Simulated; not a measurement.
# TiSi (triplet): PBE0, B3LYP, wB97M-V, B2PLYP over vertical spin and charge gaps, def2-QZVPP

How well do these functionals follow the top wave-function level for TiSi (triplet) over vertical spin and charge gaps?

Computed with an electronic-structure code, Gaussian basis. Level: def2-QZVPP, all electrons in the functionals, frozen cores in the correlation of double hybrids and RPA.

To be run: PBE0, B3LYP, wB97M-V, B2PLYP, at charge 0, triplet; charge 0, singlet; charge 0, quintet; charge 1, doublet; charge 1, quartet (not every functional at every point).

2 further runs of the same task are left out: 2 set aside as unsound or not needed.

## Step 1: The system

The geometry is a PBE0/def2-TZVP stationary point (not a proven minimum).

2 atoms, charge 0, spin multiplicity 3.

Atoms are counted from 1 here; the program's logs count them from 0.

Bond lengths: Ti1–Si2 2.462 Å.

As a file:

```xyz
2
charge 0, multiplicity 3
Ti    0.0000    0.0000    0.0000
Si    0.0000    0.0000    2.4616
```

No dispersion term is added; wB97M-V holds VV10 nonlocal correlation. B3LYP takes the VWN-RPA correlation.

The geometry shown and the zero of energy belong to the point charge 0, triplet. The yardstick, UCCSD(T), and other wave-function levels (R restricted, U unrestricted, valence and pair active spaces) come from earlier runs.

## Step 2: PBE0, charge 0, triplet

in.yaml

```yaml
crystal:
  periodic: [false, false, false]
  atoms:
    - {symbol: Ti, position_ang: [0.000000, 0.000000, 0.000000]}
    - {symbol: Si, position_ang: [0.000000, 0.000000, 2.461600]}
basis:
  gaussian: {orbitals: "def2-QZVPP.json"}
magnetization: {spin_polarized: true, initial_magnetization: 2}
hamiltonian: {xc: {name: PBE0}}
output: {orbitals: {seedname: orbitals}}
```

On the command line:

```
> dft run in.yaml --threads 2 --pin off --events-out ev --progress --plain --max-ram 24576MiB --backend cuda --devices 0, --max-vram 18GiB
```

Output:

```text
Functional definition: PBE0
  name "PBE0"
  cite "Adamo & Barone, J. Chem. Phys. 110, 6158 (1999) doi:10.1063/1.478522"
  cite "Perdew, Burke & Ernzerhof, Phys. Rev. Lett. 77, 3865 (1996) doi:10.1103/PhysRevLett.77.3865"
  parent pbe
  parameter a = 0.25
  parameter kappa = 0.804
  parameter beta = 0.06672455060314922
  exchange = (1 - a)*pbe_x(kappa = kappa, mu = beta*pi^2/3) + a*exact_x
  correlation = pbe_c(beta = beta)
920 factors; their error is unknown
mean field evaluation 1: about -30972.6760 eV, gradient 3.9e1 eV
mean field evaluation 2: about -30934.6602 eV, gradient 7.6e1 eV
mean field evaluation 4: about -30967.2415 eV, gradient 4.4e1 eV
mean field evaluation 8: about -30980.0245 eV, gradient 9.8e-1 eV
mean field evaluation 16: about -30980.0780 eV, gradient 2.2e-5 eV
mean field evaluation 32: about -30980.0781 eV, gradient 4.9e-3 eV
mean field evaluation 64: about -30967.3430 eV, gradient 7.3e1 eV
mean field evaluation 96: about -30979.5732 eV, gradient 4.9e-2 eV
mean field evaluation 128: about -30979.5257 eV, gradient 8.1e-1 eV
mean field evaluation 160: about -30979.4074 eV, gradient 1.5e0 eV
mean field evaluation 192: about -30980.0780 eV, gradient 4.2e-3 eV
mean field evaluation 224: about -30978.9385 eV, gradient 5.9e0 eV
mean field evaluation 256: about -30979.7900 eV, gradient 4.8e-1 eV
mean field evaluation 288: about -30980.0744 eV, gradient 2.6e-2 eV
mean field evaluation 320: about -30979.2760 eV, gradient 6.0e-1 eV
mean field evaluation 352: about -30980.0037 eV, gradient 3.2e0 eV
mean field -30980.08560447 eV, -1138.4971469080 hartree, gradient 2.2e-6 eV, S^2 3.159758; 25 other end points of the search recorded, 0 dependent functions left out
reference -30980.08563238 eV, -1138.4971479336 hartree; 19, 17 occupied and 144, 146 virtual orbitals, 920 factors
Total energy: -30980.08563238 eV, -1138.4971479336 hartree
```

It took 26 s on 1 × H100 (card shared with other runs) with 2 threads of AMD EPYC 7R13, shared host; peak host memory 0.85 GiB.

From the report: ⟨S²⟩ of the determinant 3.160 (pure triplet: 2.00). The determinant is far from a pure spin state, so its energy mixes those of several spin states (harmless only where they are near-degenerate, as at dissociation).

## Step 3: PBE0, charge 0, singlet

Changes to in.yaml since step 2:

```diff
@@ -7,3 +7,3 @@
   gaussian: {orbitals: "def2-QZVPP.json"}
-magnetization: {spin_polarized: true, initial_magnetization: 2}
+magnetization: {spin_polarized: true, initial_magnetization: 0}
 hamiltonian: {xc: {name: PBE0}}
```

Same command.

Output, cut to the lines that bear on the results:

```text
Functional definition: PBE0
  name "PBE0"
  cite "Adamo & Barone, J. Chem. Phys. 110, 6158 (1999) doi:10.1063/1.478522"
  cite "Perdew, Burke & Ernzerhof, Phys. Rev. Lett. 77, 3865 (1996) doi:10.1103/PhysRevLett.77.3865"
  parent pbe
[...]
920 factors; their error is unknown
[...]
mean field -30980.15443733 eV, -1138.4996764690 hartree, gradient 2.9e-6 eV, S^2 2.263965; 17 other end points of the search recorded, 0 dependent functions left out
reference -30980.15446559 eV, -1138.4996775076 hartree; 18, 18 occupied and 145, 145 virtual orbitals, 920 factors
Total energy: -30980.15446559 eV, -1138.4996775076 hartree
```

Run time: 55 s. Hardware: 1 × H100 (card shared with other runs) with 2 threads of AMD EPYC 7R13, shared host; peak host memory 0.85 GiB.

From the report: ⟨S²⟩ of the determinant 2.264 (pure singlet: 0.00). The determinant is far from a pure spin state, so its energy mixes those of several spin states (harmless only where they are near-degenerate, as at dissociation).

From charge 0, triplet: -6.6 kJ/mol.

## Step 4: PBE0, charge 0, quintet

Changes to in.yaml since step 3:

```diff
@@ -7,3 +7,3 @@
   gaussian: {orbitals: "def2-QZVPP.json"}
-magnetization: {spin_polarized: true, initial_magnetization: 0}
+magnetization: {spin_polarized: true, initial_magnetization: 4}
 hamiltonian: {xc: {name: PBE0}}
```

Same command.

Output:

```text
Functional definition: PBE0
  name "PBE0"
  cite "Adamo & Barone, J. Chem. Phys. 110, 6158 (1999) doi:10.1063/1.478522"
  cite "Perdew, Burke & Ernzerhof, Phys. Rev. Lett. 77, 3865 (1996) doi:10.1103/PhysRevLett.77.3865"
  parent pbe
  parameter a = 0.25
  parameter kappa = 0.804
  parameter beta = 0.06672455060314922
  exchange = (1 - a)*pbe_x(kappa = kappa, mu = beta*pi^2/3) + a*exact_x
  correlation = pbe_c(beta = beta)
920 factors; their error is unknown
mean field evaluation 1: about -30970.9652 eV, gradient 4.7e1 eV
mean field evaluation 2: about -30923.6869 eV, gradient 8.5e1 eV
mean field evaluation 4: about -30979.4690 eV, gradient 1.0e1 eV
mean field evaluation 8: about -30980.2988 eV, gradient 3.1e-1 eV
mean field evaluation 16: about -30980.3493 eV, gradient 1.2e-2 eV
mean field evaluation 32: about -30980.0221 eV, gradient 2.3e0 eV
mean field -30980.34932560 eV, -1138.5068384807 hartree, gradient 1.4e-5 eV, S^2 6.035147; 3 other end points of the search recorded, 0 dependent functions left out
reference -30980.34935376 eV, -1138.5068395155 hartree; 20, 16 occupied and 143, 147 virtual orbitals, 920 factors
Total energy: -30980.34935376 eV, -1138.5068395155 hartree
```

Run time: 15 s. Hardware: 1 × H100 (card shared with other runs) with 2 threads of AMD EPYC 7R13, shared host; peak host memory 0.83 GiB.

From the report: ⟨S²⟩ of the determinant 6.035 (pure quintet: 6.00).

From charge 0, triplet: -25.4 kJ/mol.

## Step 5: PBE0, charge 1, doublet

Changes to in.yaml since step 4:

```diff
@@ -7,3 +7,4 @@
   gaussian: {orbitals: "def2-QZVPP.json"}
-magnetization: {spin_polarized: true, initial_magnetization: 4}
+total_charge: 1
+magnetization: {spin_polarized: true, initial_magnetization: 1}
 hamiltonian: {xc: {name: PBE0}}
```

Same command.

Output, cut to the lines that bear on the results:

```text
Functional definition: PBE0
  name "PBE0"
  cite "Adamo & Barone, J. Chem. Phys. 110, 6158 (1999) doi:10.1063/1.478522"
  cite "Perdew, Burke & Ernzerhof, Phys. Rev. Lett. 77, 3865 (1996) doi:10.1103/PhysRevLett.77.3865"
  parent pbe
[...]
920 factors; their error is unknown
[...]
mean field -30973.51658418 eV, -1138.2557398651 hartree, gradient 6.4e-6 eV, S^2 2.234729; 26 other end points of the search recorded, 0 dependent functions left out
reference -30973.51661317 eV, -1138.2557409305 hartree; 18, 17 occupied and 145, 146 virtual orbitals, 920 factors
Total energy: -30973.51661317 eV, -1138.2557409305 hartree
```

It took 32 s on 1 × H100 (card shared with other runs) with 2 threads of AMD EPYC 7R13, shared host; peak host memory 0.85 GiB.

From the report: ⟨S²⟩ of the determinant 2.235 (pure doublet: 0.75). The determinant is far from a pure spin state, so its energy mixes those of several spin states (harmless only where they are near-degenerate, as at dissociation).

From charge 0, triplet: +633.8 kJ/mol.

## Step 6: PBE0, charge 1, quartet

Changes to in.yaml since step 5:

```diff
@@ -8,3 +8,3 @@
 total_charge: 1
-magnetization: {spin_polarized: true, initial_magnetization: 1}
+magnetization: {spin_polarized: true, initial_magnetization: 3}
 hamiltonian: {xc: {name: PBE0}}
```

The command is unchanged.

Output, cut to the lines that bear on the results:

```text
Functional definition: PBE0
  name "PBE0"
  cite "Adamo & Barone, J. Chem. Phys. 110, 6158 (1999) doi:10.1063/1.478522"
  cite "Perdew, Burke & Ernzerhof, Phys. Rev. Lett. 77, 3865 (1996) doi:10.1103/PhysRevLett.77.3865"
  parent pbe
[...]
920 factors; their error is unknown
[...]
mean field -30973.76022703 eV, -1138.2646935747 hartree, gradient 3.1e-6 eV, S^2 4.166536; 13 other end points of the search recorded, 0 dependent functions left out
reference -30973.76025646 eV, -1138.2646946563 hartree; 19, 16 occupied and 144, 147 virtual orbitals, 920 factors
Total energy: -30973.76025646 eV, -1138.2646946563 hartree
```

It took 27 s on 1 × H100 (card shared with other runs) with 2 threads of AMD EPYC 7R13, shared host; peak host memory 0.85 GiB.

From the report: ⟨S²⟩ of the determinant 4.167 (pure quartet: 3.75).

From charge 0, triplet: +610.3 kJ/mol.

## Step 7: B3LYP, charge 0, triplet

in.yaml

```yaml
crystal:
  periodic: [false, false, false]
  atoms:
    - {symbol: Ti, position_ang: [0.000000, 0.000000, 0.000000]}
    - {symbol: Si, position_ang: [0.000000, 0.000000, 2.461600]}
basis:
  gaussian: {orbitals: "def2-QZVPP.json"}
magnetization: {spin_polarized: true, initial_magnetization: 2}
hamiltonian: {xc: {name: B3LYP}}
```

Launched as before.

Output, cut to the lines that bear on the results:

```text
Functional definition: B3LYP
  name "B3LYP"
  cite "Stephens, Devlin, Chabalowski & Frisch, J. Phys. Chem. 98, 11623 (1994) doi:10.1021/j100096a001"
  cite "Becke, Phys. Rev. A 38, 3098 (1988) doi:10.1103/PhysRevA.38.3098"
  cite "Lee, Yang & Parr, Phys. Rev. B 37, 785 (1988) doi:10.1103/PhysRevB.37.785"
  cite "Vosko, Wilk & Nusair, Can. J. Phys. 58, 1200 (1980) doi:10.1139/p80-159"
[...]
915 factors; their error is unknown
[...]
mean field -30989.91524731 eV, -1138.8583796195 hartree, gradient 5.3e-6 eV, S^2 3.066131; 18 other end points of the search recorded, 0 dependent functions left out
reference -30989.91542616 eV, -1138.8583861921 hartree; 19, 17 occupied and 144, 146 virtual orbitals, 915 factors
Total energy: -30989.91542616 eV, -1138.8583861921 hartree
```

It took 50 s on 1 × H100 (card shared with other runs) with 2 threads of AMD EPYC 7R13, shared host; peak host memory 0.83 GiB.

From the report: ⟨S²⟩ of the determinant 3.066 (pure triplet: 2.00). The determinant is far from a pure spin state, so its energy mixes those of several spin states (harmless only where they are near-degenerate, as at dissociation).

## Step 8: B3LYP, charge 0, singlet

Changes to in.yaml since step 7:

```diff
@@ -7,3 +7,3 @@
   gaussian: {orbitals: "def2-QZVPP.json"}
-magnetization: {spin_polarized: true, initial_magnetization: 2}
+magnetization: {spin_polarized: true, initial_magnetization: 0}
 hamiltonian: {xc: {name: B3LYP}}
```

Launched as before.

Output, cut to the lines that bear on the results:

```text
Functional definition: B3LYP
  name "B3LYP"
  cite "Stephens, Devlin, Chabalowski & Frisch, J. Phys. Chem. 98, 11623 (1994) doi:10.1021/j100096a001"
  cite "Becke, Phys. Rev. A 38, 3098 (1988) doi:10.1103/PhysRevA.38.3098"
  cite "Lee, Yang & Parr, Phys. Rev. B 37, 785 (1988) doi:10.1103/PhysRevB.37.785"
  cite "Vosko, Wilk & Nusair, Can. J. Phys. 58, 1200 (1980) doi:10.1139/p80-159"
[...]
915 factors; their error is unknown
[...]
mean field -30989.93140636 eV, -1138.8589734536 hartree, gradient 2.4e-6 eV, S^2 2.138498; 15 other end points of the search recorded, 0 dependent functions left out
reference -30989.93158517 eV, -1138.8589800248 hartree; 18, 18 occupied and 145, 145 virtual orbitals, 915 factors
Total energy: -30989.93158517 eV, -1138.8589800248 hartree
```

It took 42 s on 1 × H100 (card shared with other runs) with 2 threads of AMD EPYC 7R13, shared host; peak host memory 0.83 GiB.

From the report: ⟨S²⟩ of the determinant 2.138 (pure singlet: 0.00). The determinant is far from a pure spin state, so its energy mixes those of several spin states (harmless only where they are near-degenerate, as at dissociation).

From charge 0, triplet: -1.6 kJ/mol.

## Step 9: B3LYP, charge 0, quintet

Changes to in.yaml since step 8:

```diff
@@ -7,3 +7,3 @@
   gaussian: {orbitals: "def2-QZVPP.json"}
-magnetization: {spin_polarized: true, initial_magnetization: 0}
+magnetization: {spin_polarized: true, initial_magnetization: 4}
 hamiltonian: {xc: {name: B3LYP}}
```

Same command.

Output, cut to the lines that bear on the results:

```text
Functional definition: B3LYP
  name "B3LYP"
  cite "Stephens, Devlin, Chabalowski & Frisch, J. Phys. Chem. 98, 11623 (1994) doi:10.1021/j100096a001"
  cite "Becke, Phys. Rev. A 38, 3098 (1988) doi:10.1103/PhysRevA.38.3098"
  cite "Lee, Yang & Parr, Phys. Rev. B 37, 785 (1988) doi:10.1103/PhysRevB.37.785"
  cite "Vosko, Wilk & Nusair, Can. J. Phys. 58, 1200 (1980) doi:10.1139/p80-159"
[...]
915 factors; their error is unknown
[...]
mean field -30990.14567689 eV, -1138.8668477506 hartree, gradient 2.5e-5 eV, S^2 6.009521; 3 other end points of the search recorded, 0 dependent functions left out
reference -30990.14585597 eV, -1138.8668543314 hartree; 20, 16 occupied and 143, 147 virtual orbitals, 915 factors
Total energy: -30990.14585597 eV, -1138.8668543314 hartree
```

It took 12 s on 1 × H100 (card shared with other runs) with 2 threads of AMD EPYC 7R13, shared host; peak host memory 0.83 GiB.

From the report: ⟨S²⟩ of the determinant 6.010 (pure quintet: 6.00).

From charge 0, triplet: -22.2 kJ/mol.

## Step 10: B3LYP, charge 1, quartet

Changes to in.yaml since step 9:

```diff
@@ -7,3 +7,4 @@
   gaussian: {orbitals: "def2-QZVPP.json"}
-magnetization: {spin_polarized: true, initial_magnetization: 4}
+total_charge: 1
+magnetization: {spin_polarized: true, initial_magnetization: 3}
 hamiltonian: {xc: {name: B3LYP}}
```

Launched as before.

Output, cut to the lines that bear on the results:

```text
Functional definition: B3LYP
  name "B3LYP"
  cite "Stephens, Devlin, Chabalowski & Frisch, J. Phys. Chem. 98, 11623 (1994) doi:10.1021/j100096a001"
  cite "Becke, Phys. Rev. A 38, 3098 (1988) doi:10.1103/PhysRevA.38.3098"
  cite "Lee, Yang & Parr, Phys. Rev. B 37, 785 (1988) doi:10.1103/PhysRevB.37.785"
  cite "Vosko, Wilk & Nusair, Can. J. Phys. 58, 1200 (1980) doi:10.1139/p80-159"
[...]
915 factors; their error is unknown
[...]
mean field -30983.53499085 eV, -1138.6239095193 hartree, gradient 8.1e-6 eV, S^2 3.755592; 4 other end points of the search recorded, 0 dependent functions left out
reference -30983.53518687 eV, -1138.6239167230 hartree; 19, 16 occupied and 144, 147 virtual orbitals, 915 factors
Total energy: -30983.53518687 eV, -1138.6239167230 hartree
```

Run time: 12 s. Hardware: 1 × H100 (card shared with other runs) with 2 threads of AMD EPYC 7R13, shared host; peak host memory 0.84 GiB.

From the report: ⟨S²⟩ of the determinant 3.756 (pure quartet: 3.75).

From charge 0, triplet: +615.6 kJ/mol.

## Step 11: wB97M-V, charge 0, triplet

in.yaml

```yaml
crystal:
  periodic: [false, false, false]
  atoms:
    - {symbol: Ti, position_ang: [0.000000, 0.000000, 0.000000]}
    - {symbol: Si, position_ang: [0.000000, 0.000000, 2.461600]}
basis:
  gaussian: {orbitals: "def2-QZVPP.json"}
magnetization: {spin_polarized: true, initial_magnetization: 2}
hamiltonian: {xc: {name: wB97M-V}}
output: {orbitals: {seedname: orbitals}}
```

Same command.

Output, cut to the lines that bear on the results:

```text
Functional definition: wB97M-V
  name "wB97M-V"
  cite "Mardirossian & Head-Gordon, J. Chem. Phys. 144, 214110 (2016) doi:10.1063/1.4952647"
  cite "Becke, J. Chem. Phys. 107, 8554 (1997) doi:10.1063/1.475007"
  cite "Vydrov & Van Voorhis, J. Chem. Phys. 133, 244103 (2010) doi:10.1063/1.3521275"
  # Of w^i u^j: cxij and so on, Table III.
[...]
  gx(w, u) = 1 - cx + cx01*u + cx10*w
  gss(w, u) = css00 + css04*u^4 + css10*w + css20*w^2 + css43*w^4*u^3
  gos(w, u) = cos00 + cos10*w + (cos20 + cos21*u)*w^2 + (cos60 + cos61*u)*w^6
[...]
      + integral(e_c_pw_mod_opposite_spin*gos(b97_w_opposite, b97_u_opposite)) + vv10(b, c)
888 factors; their error is unknown
160 factors; integrals over basis functions are off by at most 1.0e-4 eV
[...]
mean field -30986.41269738 eV, -1138.7296632839 hartree, gradient 8.3e-6 eV, S^2 2.718796; 22 other end points of the search recorded, 0 dependent functions left out
reference -30986.41273816 eV, -1138.7296647825 hartree; 19, 17 occupied and 144, 146 virtual orbitals, 888 factors
Total energy: -30986.41273816 eV, -1138.7296647825 hartree
```

Wall time 61 s (1 × H100 (card shared with other runs) with 2 threads of AMD EPYC 7R13, shared host); peak host memory 0.96 GiB.

From the report: ⟨S²⟩ of the determinant 2.719 (pure triplet: 2.00). The determinant is far from a pure spin state, so its energy mixes those of several spin states (harmless only where they are near-degenerate, as at dissociation).

## Step 12: wB97M-V, charge 0, singlet

Changes to in.yaml since step 11:

```diff
@@ -7,3 +7,3 @@
   gaussian: {orbitals: "def2-QZVPP.json"}
-magnetization: {spin_polarized: true, initial_magnetization: 2}
+magnetization: {spin_polarized: true, initial_magnetization: 0}
 hamiltonian: {xc: {name: wB97M-V}}
```

Launched as before.

Output, cut to the lines that bear on the results:

```text
Functional definition: wB97M-V
  name "wB97M-V"
  cite "Mardirossian & Head-Gordon, J. Chem. Phys. 144, 214110 (2016) doi:10.1063/1.4952647"
  cite "Becke, J. Chem. Phys. 107, 8554 (1997) doi:10.1063/1.475007"
  cite "Vydrov & Van Voorhis, J. Chem. Phys. 133, 244103 (2010) doi:10.1063/1.3521275"
  # Of w^i u^j: cxij and so on, Table III.
[...]
  gx(w, u) = 1 - cx + cx01*u + cx10*w
  gss(w, u) = css00 + css04*u^4 + css10*w + css20*w^2 + css43*w^4*u^3
  gos(w, u) = cos00 + cos10*w + (cos20 + cos21*u)*w^2 + (cos60 + cos61*u)*w^6
[...]
      + integral(e_c_pw_mod_opposite_spin*gos(b97_w_opposite, b97_u_opposite)) + vv10(b, c)
888 factors; their error is unknown
160 factors; integrals over basis functions are off by at most 1.0e-4 eV
[...]
mean field -30986.48123500 eV, -1138.7321819948 hartree, gradient 8.2e-6 eV, S^2 1.857353; 16 other end points of the search recorded, 0 dependent functions left out
reference -30986.48127463 eV, -1138.7321834514 hartree; 18, 18 occupied and 145, 145 virtual orbitals, 888 factors
Total energy: -30986.48127463 eV, -1138.7321834514 hartree
```

Wall time 76 s (1 × H100 (card shared with other runs) with 2 threads of AMD EPYC 7R13, shared host); peak host memory 0.96 GiB.

From the report: ⟨S²⟩ of the determinant 1.857 (pure singlet: 0.00). The determinant is far from a pure spin state, so its energy mixes those of several spin states (harmless only where they are near-degenerate, as at dissociation).

From charge 0, triplet: -6.6 kJ/mol.

## Step 13: wB97M-V, charge 0, quintet

Changes to in.yaml since step 12:

```diff
@@ -7,3 +7,3 @@
   gaussian: {orbitals: "def2-QZVPP.json"}
-magnetization: {spin_polarized: true, initial_magnetization: 0}
+magnetization: {spin_polarized: true, initial_magnetization: 4}
 hamiltonian: {xc: {name: wB97M-V}}
```

Same command.

Output, cut to the lines that bear on the results:

```text
Functional definition: wB97M-V
  name "wB97M-V"
  cite "Mardirossian & Head-Gordon, J. Chem. Phys. 144, 214110 (2016) doi:10.1063/1.4952647"
  cite "Becke, J. Chem. Phys. 107, 8554 (1997) doi:10.1063/1.475007"
  cite "Vydrov & Van Voorhis, J. Chem. Phys. 133, 244103 (2010) doi:10.1063/1.3521275"
  # Of w^i u^j: cxij and so on, Table III.
[...]
  gx(w, u) = 1 - cx + cx01*u + cx10*w
  gss(w, u) = css00 + css04*u^4 + css10*w + css20*w^2 + css43*w^4*u^3
  gos(w, u) = cos00 + cos10*w + (cos20 + cos21*u)*w^2 + (cos60 + cos61*u)*w^6
[...]
      + integral(e_c_pw_mod_opposite_spin*gos(b97_w_opposite, b97_u_opposite)) + vv10(b, c)
888 factors; their error is unknown
160 factors; integrals over basis functions are off by at most 1.0e-4 eV
[...]
mean field -30986.76653768 eV, -1138.7426666750 hartree, gradient 2.5e-5 eV, S^2 6.011233; 6 other end points of the search recorded, 0 dependent functions left out
reference -30986.76657800 eV, -1138.7426681569 hartree; 20, 16 occupied and 143, 147 virtual orbitals, 888 factors
Total energy: -30986.76657800 eV, -1138.7426681569 hartree
```

Wall time 15 s (1 × H100 (card shared with other runs) with 2 threads of AMD EPYC 7R13, shared host); peak host memory 0.97 GiB.

From the report: ⟨S²⟩ of the determinant 6.011 (pure quintet: 6.00).

From charge 0, triplet: -34.1 kJ/mol.

## Step 14: wB97M-V, charge 1, quartet

Changes to in.yaml since step 13:

```diff
@@ -7,3 +7,4 @@
   gaussian: {orbitals: "def2-QZVPP.json"}
-magnetization: {spin_polarized: true, initial_magnetization: 4}
+total_charge: 1
+magnetization: {spin_polarized: true, initial_magnetization: 3}
 hamiltonian: {xc: {name: wB97M-V}}
```

The command is unchanged.

Output, cut to the lines that bear on the results:

```text
Functional definition: wB97M-V
  name "wB97M-V"
  cite "Mardirossian & Head-Gordon, J. Chem. Phys. 144, 214110 (2016) doi:10.1063/1.4952647"
  cite "Becke, J. Chem. Phys. 107, 8554 (1997) doi:10.1063/1.475007"
  cite "Vydrov & Van Voorhis, J. Chem. Phys. 133, 244103 (2010) doi:10.1063/1.3521275"
  # Of w^i u^j: cxij and so on, Table III.
[...]
  gx(w, u) = 1 - cx + cx01*u + cx10*w
  gss(w, u) = css00 + css04*u^4 + css10*w + css20*w^2 + css43*w^4*u^3
  gos(w, u) = cos00 + cos10*w + (cos20 + cos21*u)*w^2 + (cos60 + cos61*u)*w^6
[...]
      + integral(e_c_pw_mod_opposite_spin*gos(b97_w_opposite, b97_u_opposite)) + vv10(b, c)
888 factors; their error is unknown
160 factors; integrals over basis functions are off by at most 1.0e-4 eV
[...]
mean field -30980.36014381 eV, -1138.5072360427 hartree, gradient 7.9e-6 eV, S^2 3.761202; 2 other end points of the search recorded, 0 dependent functions left out
reference -30980.36019042 eV, -1138.5072377558 hartree; 19, 16 occupied and 144, 147 virtual orbitals, 888 factors
Total energy: -30980.36019042 eV, -1138.5072377558 hartree
```

Wall time 22 s (1 × H100 (card shared with other runs) with 2 threads of AMD EPYC 7R13, shared host); peak host memory 0.97 GiB.

From the report: ⟨S²⟩ of the determinant 3.761 (pure quartet: 3.75).

From charge 0, triplet: +584.0 kJ/mol.

(Part 1 of 2 ends here.)
